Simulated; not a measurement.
# CH₂BFOS: single points with varied inputs, part 2 of 2

Gaussian basis; the settings change from run to run.

### 7 RPBE/def2-SVP

Options: coordinates scaled by 1.12, a point charge of 2.00 e beside it, high accuracy.

File in.yaml:

```yaml
crystal:
  periodic: [false, false, false]
  atoms:
    - {symbol: O, position_ang: [-1.257897, 0.251220, 1.614103]}
    - {symbol: B, position_ang: [-0.283136, -0.274410, 0.604804]}
    - {symbol: S, position_ang: [0.992070, -1.737139, 0.295558]}
    - {symbol: C, position_ang: [0.548860, -0.078471, -0.885980]}
    - {symbol: F, position_ang: [1.664155, 0.960245, -1.013691]}
    - {symbol: H, position_ang: [-1.727009, 1.175554, 1.323982]}
    - {symbol: H, position_ang: [0.131501, -0.373271, -1.990072]}
basis:
  gaussian: {orbitals: def2-SVP, point_charges: [{charge: 2.00, position_ang: [5.727, 0.650, 0.743]}]}
hamiltonian: {xc: {name: RPBE}}
accuracy: high
output: {forces: true}
```

On the command line:

```bash
$ dft run in.yaml --threads 2 --pin off --events-out ev --progress --plain --max-ram 4352MiB
```

Output (excerpt; [...] marks lines left out):

```text
Functional definition: RPBE
  name "RPBE"
  cite "Hammer, Hansen & Nørskov, Phys. Rev. B 59, 7413 (1999) doi:10.1103/PhysRevB.59.7413"
  cite "Perdew, Burke & Ernzerhof, Phys. Rev. Lett. 77, 3865 (1996) doi:10.1103/PhysRevLett.77.3865"
[...]
1839 factors; integrals over basis functions are off by at most 6.5e-9 eV
[...]
mean field -17335.41075821 eV, -637.0645950007 hartree, gradient 4.0e-8 eV, S^2 0.000000; 0 other end points of the search recorded, 0 dependent functions left out
[...]
reference -17335.41076104 eV, -637.0645951049 hartree; 23, 23 occupied and 61, 61 virtual orbitals, 1839 factors
Total energy: -17335.41076104 eV, -637.0645951049 hartree
Atom 0 at    -1.257897     0.251220     1.614103 Å, force     1.711387     0.871750    -3.642977 eV/Å
Atom 1 at    -0.283136    -0.274410     0.604804 Å, force    -0.055025     0.640367     0.026507 eV/Å
Atom 2 at     0.992070    -1.737139     0.295558 Å, force    -1.770158     3.030861    -0.337393 eV/Å
Atom 3 at     0.548860    -0.078471    -0.885980 Å, force    -0.359470    -0.124251     0.633177 eV/Å
Atom 4 at     1.664155     0.960245    -1.013691 Å, force    -1.944266    -2.167504     0.415663 eV/Å
Atom 5 at    -1.727009     1.175554     1.323982 Å, force     1.552438    -2.902661     0.580640 eV/Å
Atom 6 at     0.131501    -0.373271    -1.990072 Å, force     1.131021     0.694517     2.410192 eV/Å
Dipole moment:    -0.885344     0.191513    -0.103542 e Å
```

It took 3.6 s on 2 threads of Arm Neoverse V1, shared host.

Largest force 4.118 eV/Å, dipole 4.38 D.

### 8 wB97X/aug-cc-pVTZ

Options: a point charge of 0.50 e beside it, the search for lower states set to light.

File in.yaml:

```yaml
crystal:
  periodic: [false, false, false]
  atoms:
    - {symbol: O, position_ang: [-1.123122, 0.224304, 1.441163]}
    - {symbol: B, position_ang: [-0.252800, -0.245009, 0.540003]}
    - {symbol: S, position_ang: [0.885777, -1.551017, 0.263891]}
    - {symbol: C, position_ang: [0.490053, -0.070063, -0.791054]}
    - {symbol: F, position_ang: [1.485853, 0.857361, -0.905081]}
    - {symbol: H, position_ang: [-1.541972, 1.049602, 1.182127]}
    - {symbol: H, position_ang: [0.117412, -0.333278, -1.776850]}
basis:
  gaussian: {orbitals: aug-cc-pVTZ, point_charges: [{charge: 0.50, position_ang: [4.403, 0.376, -0.734]}]}
hamiltonian: {xc: {name: wB97X}}
scf: {lower_state_search: light}
output: {forces: true}
```

Same command.

Output (excerpt; [...] marks lines left out):

```text
Functional definition: wB97X
  name "wB97X"
  cite "Chai & Head-Gordon, J. Chem. Phys. 128, 084106 (2008) doi:10.1063/1.2834918"
  cite "Becke, J. Chem. Phys. 107, 8554 (1997) doi:10.1063/1.475007"
[...]
  # The coefficients of nought are those of the uniform gas.
[...]
      + exact_x_lr(omega)
[...]
      + integral(e_c_pw_opposite_spin*poly(b97_u_opposite, 1, cos1, cos2, cos3, cos4))
1331 factors; their error is unknown
398 factors; integrals over basis functions are off by at most 2.5e-5 eV
[...]
mean field -17347.66284021 eV, -637.5148507096 hartree, gradient 4.2e-5 eV, S^2 0.000000; 0 other end points of the search recorded, 0 dependent functions left out
[...]
reference -17347.66279230 eV, -637.5148489489 hartree; 23, 23 occupied and 257, 257 virtual orbitals, 1331 factors
Total energy: -17347.66279230 eV, -637.5148489489 hartree
Atom 0 at    -1.123122     0.224304     1.441163 Å, force     0.059394     0.072828    -0.140542 eV/Å
Atom 1 at    -0.252800    -0.245009     0.540003 Å, force    -0.225108     0.185549     0.205958 eV/Å
Atom 2 at     0.885777    -1.551017     0.263891 Å, force     0.161320     0.000830    -0.126090 eV/Å
Atom 3 at     0.490053    -0.070063    -0.791054 Å, force    -0.453400    -0.647119    -0.099828 eV/Å
Atom 4 at     1.485853     0.857361    -0.905081 Å, force     0.614228     0.378194    -0.021235 eV/Å
Atom 5 at    -1.541972     1.049602     1.182127 Å, force    -0.023751    -0.073385     0.074325 eV/Å
Atom 6 at     0.117412    -0.333278    -1.776850 Å, force     0.016858     0.071410     0.095872 eV/Å
Dipole moment:    -0.631325     0.171203    -0.082593 e Å
```

Wall time 20 s (2 threads of Arm Neoverse V1, shared host); peak memory 1.1 GiB.

Largest force 0.796 eV/Å, dipole 3.17 D.

### 9 rPW86-PBE/def2-TZVPP

Options: charge +1, multiplicity 2.

in.yaml, as its differences from that of step 8:

```diff
@@ -11,5 +11,6 @@
 basis:
-  gaussian: {orbitals: aug-cc-pVTZ, point_charges: [{charge: 0.50, position_ang: [4.403, 0.376, -0.734]}]}
-hamiltonian: {xc: {name: wB97X}}
-scf: {lower_state_search: light}
+  gaussian: {orbitals: def2-TZVPP}
+total_charge: 1
+magnetization: {spin_polarized: true, initial_magnetization: 1}
+hamiltonian: {xc: {name: rPW86-PBE}}
 output: {forces: true}
```

Same command.

Output (excerpt; [...] marks lines left out):

```text
Functional definition: rPW86-PBE
  name "rPW86-PBE"
  cite "Murray, Lee & Langreth, J. Chem. Theory Comput. 5, 2754 (2009) doi:10.1021/ct900365q"
  cite "Perdew, Burke & Ernzerhof, Phys. Rev. Lett. 77, 3865 (1996) doi:10.1103/PhysRevLett.77.3865"
  parent pbe
[...]
1058 factors; their error is unknown
[...]
mean field -17361.13854693 eV, -638.0100737974 hartree, gradient 5.8e-6 eV, S^2 0.753300; 4 other end points of the search recorded, 0 dependent functions left out
[...]
reference -17361.13863780 eV, -638.0100771368 hartree; 23, 22 occupied and 171, 172 virtual orbitals, 1058 factors
Total energy: -17361.13863780 eV, -638.0100771368 hartree
Atom 0 at    -1.123122     0.224304     1.441163 Å, force     0.888234    -0.956133    -1.317662 eV/Å
Atom 1 at    -0.252800    -0.245009     0.540003 Å, force    -2.350543     0.202441     2.603406 eV/Å
Atom 2 at     0.885777    -1.551017     0.263891 Å, force     0.828686    -0.272716    -0.022389 eV/Å
Atom 3 at     0.490053    -0.070063    -0.791054 Å, force     2.322606     0.474224    -1.436289 eV/Å
Atom 4 at     1.485853     0.857361    -0.905081 Å, force    -0.405313    -0.550255     0.036000 eV/Å
Atom 5 at    -1.541972     1.049602     1.182127 Å, force    -0.459516     0.936118     0.293744 eV/Å
Atom 6 at     0.117412    -0.333278    -1.776850 Å, force    -0.824154     0.166320    -0.156810 eV/Å
Dipole moment:    -0.451756    -0.006558    -0.162785 e Å
```

Run time: 18 s. Hardware: 2 threads of Arm Neoverse V1, shared host; peak memory 0.36 GiB.

Largest force 3.513 eV/Å, ⟨S²⟩ 0.753.

### 10 wPBEh/6-31G*

Options: relativity set to none, the search for lower states set to light.

in.yaml, as its differences from that of step 9:

```diff
@@ -11,6 +11,5 @@
 basis:
-  gaussian: {orbitals: def2-TZVPP}
-total_charge: 1
-magnetization: {spin_polarized: true, initial_magnetization: 1}
-hamiltonian: {xc: {name: rPW86-PBE}}
+  gaussian: {orbitals: "6-31G*"}
+hamiltonian: {xc: {name: wPBEh}, pseudopotentials: {relativity: none}}
+scf: {lower_state_search: light}
 output: {forces: true}
```

Launched as before.

Output (excerpt; [...] marks lines left out):

```text
Functional definition: wPBEh
  name "wPBEh"
  cite "Heyd, Scuseria & Ernzerhof, J. Chem. Phys. 118, 8207 (2003) doi:10.1063/1.1564060"
  cite "Krukau, Vydrov, Izmaylov & Scuseria, J. Chem. Phys. 125, 224106 (2006) doi:10.1063/1.2404663"
  cite "Heyd & Scuseria, J. Chem. Phys. 120, 7274 (2004) doi:10.1063/1.1668634"
  cite "Ernzerhof & Perdew, J. Chem. Phys. 109, 3313 (1998) doi:10.1063/1.476928"
  cite "Perdew, Burke & Ernzerhof, Phys. Rev. Lett. 77, 3865 (1996) doi:10.1103/PhysRevLett.77.3865"
  parent pbe
[...]
767 factors; integrals over basis functions are off by at most 8.2e-4 eV
81 factors; integrals over basis functions are off by at most 2.4e-7 eV
[...]
mean field -17335.69305868 eV, -637.0749693518 hartree, gradient 2.4e-5 eV, S^2 0.000000; 0 other end points of the search recorded, 0 dependent functions left out
[...]
reference -17335.69308235 eV, -637.0749702216 hartree; 23, 23 occupied and 60, 60 virtual orbitals, 767 factors
Total energy: -17335.69308235 eV, -637.0749702216 hartree
Atom 0 at    -1.123122     0.224304     1.441163 Å, force    -0.007550    -0.226621     0.282265 eV/Å
Atom 1 at    -0.252800    -0.245009     0.540003 Å, force    -0.071817     0.191926    -0.110989 eV/Å
Atom 2 at     0.885777    -1.551017     0.263891 Å, force     0.175313    -0.339626     0.130196 eV/Å
Atom 3 at     0.490053    -0.070063    -0.791054 Å, force    -0.009080     0.190935    -0.107512 eV/Å
Atom 4 at     1.485853     0.857361    -0.905081 Å, force     0.021014     0.015536     0.021951 eV/Å
Atom 5 at    -1.541972     1.049602     1.182127 Å, force    -0.058817     0.195418    -0.133465 eV/Å
Atom 6 at     0.117412    -0.333278    -1.776850 Å, force    -0.049064    -0.027570    -0.082445 eV/Å
Dipole moment:    -0.478431     0.298230    -0.140360 e Å
```

Run time: 1.9 s. Hardware: 2 threads of Arm Neoverse V1, shared host.

Largest force 0.404 eV/Å, dipole 2.79 D.

### 11 The runs in one table

```
                 level  charge  multiplicity               geometry  functions  energy (eV)   time
CAM-B3LYP/ANO-RCC-VTZP       0             1                relaxed        182   -17381.789   15 s
       wB97X-V/pcseg-2       0             1  relaxed, point charge        182   -17346.065   10 s
         B97M-V/6-31G*       0             1                relaxed         83   -17341.313  5.5 s
    r2SCAN50/def2-TZVP       0             1                relaxed        173   -17343.397  6.5 s
        r2SCAN/pcseg-2      -1             2                 shaken        182   -17337.777   12 s
         RPBE/def2-SVP       0             1   scaled, point charge         84   -17335.411  3.6 s
     wB97X/aug-cc-pVTZ       0             1  relaxed, point charge        280   -17347.663   20 s
  rPW86-PBE/def2-TZVPP       1             2                relaxed        194   -17361.139   18 s
          wPBEh/6-31G*       0             1                relaxed         83   -17335.693  1.9 s
```

### 12 What came out

What follows sums up all 2 parts.

| quantity | value |
| --- | --- |
| runs | 9 |
| quickest | wPBEh/6-31G*, 1.9 s |
| slowest | wB97X/aug-cc-pVTZ, 20 s |
| spread of total energies, same state and geometry | 46.1 eV |
| dipole, same state and geometry | 2.44 to 2.79 D |

**Reading.** wB97X/aug-cc-pVTZ took 11 times as long as wPBEh/6-31G*. The jobs differ in tasks and options as well as level. The totals spread over 46 eV; they can't be compared across methods or bases. Some of these runs are scalar-relativistic and others not, which shifts the totals of all-electron atoms past neon by eV; core potentials, where a basis has them, take the core out of the total altogether. At the PBE0-D4/def2-TZVP geometry and in the same state, runs without warnings or point charges leave forces up to 0.73 eV/Å (r2SCAN50/def2-TZVP). At that geometry and state the dipole changes by 14 % between the lowest and highest value.
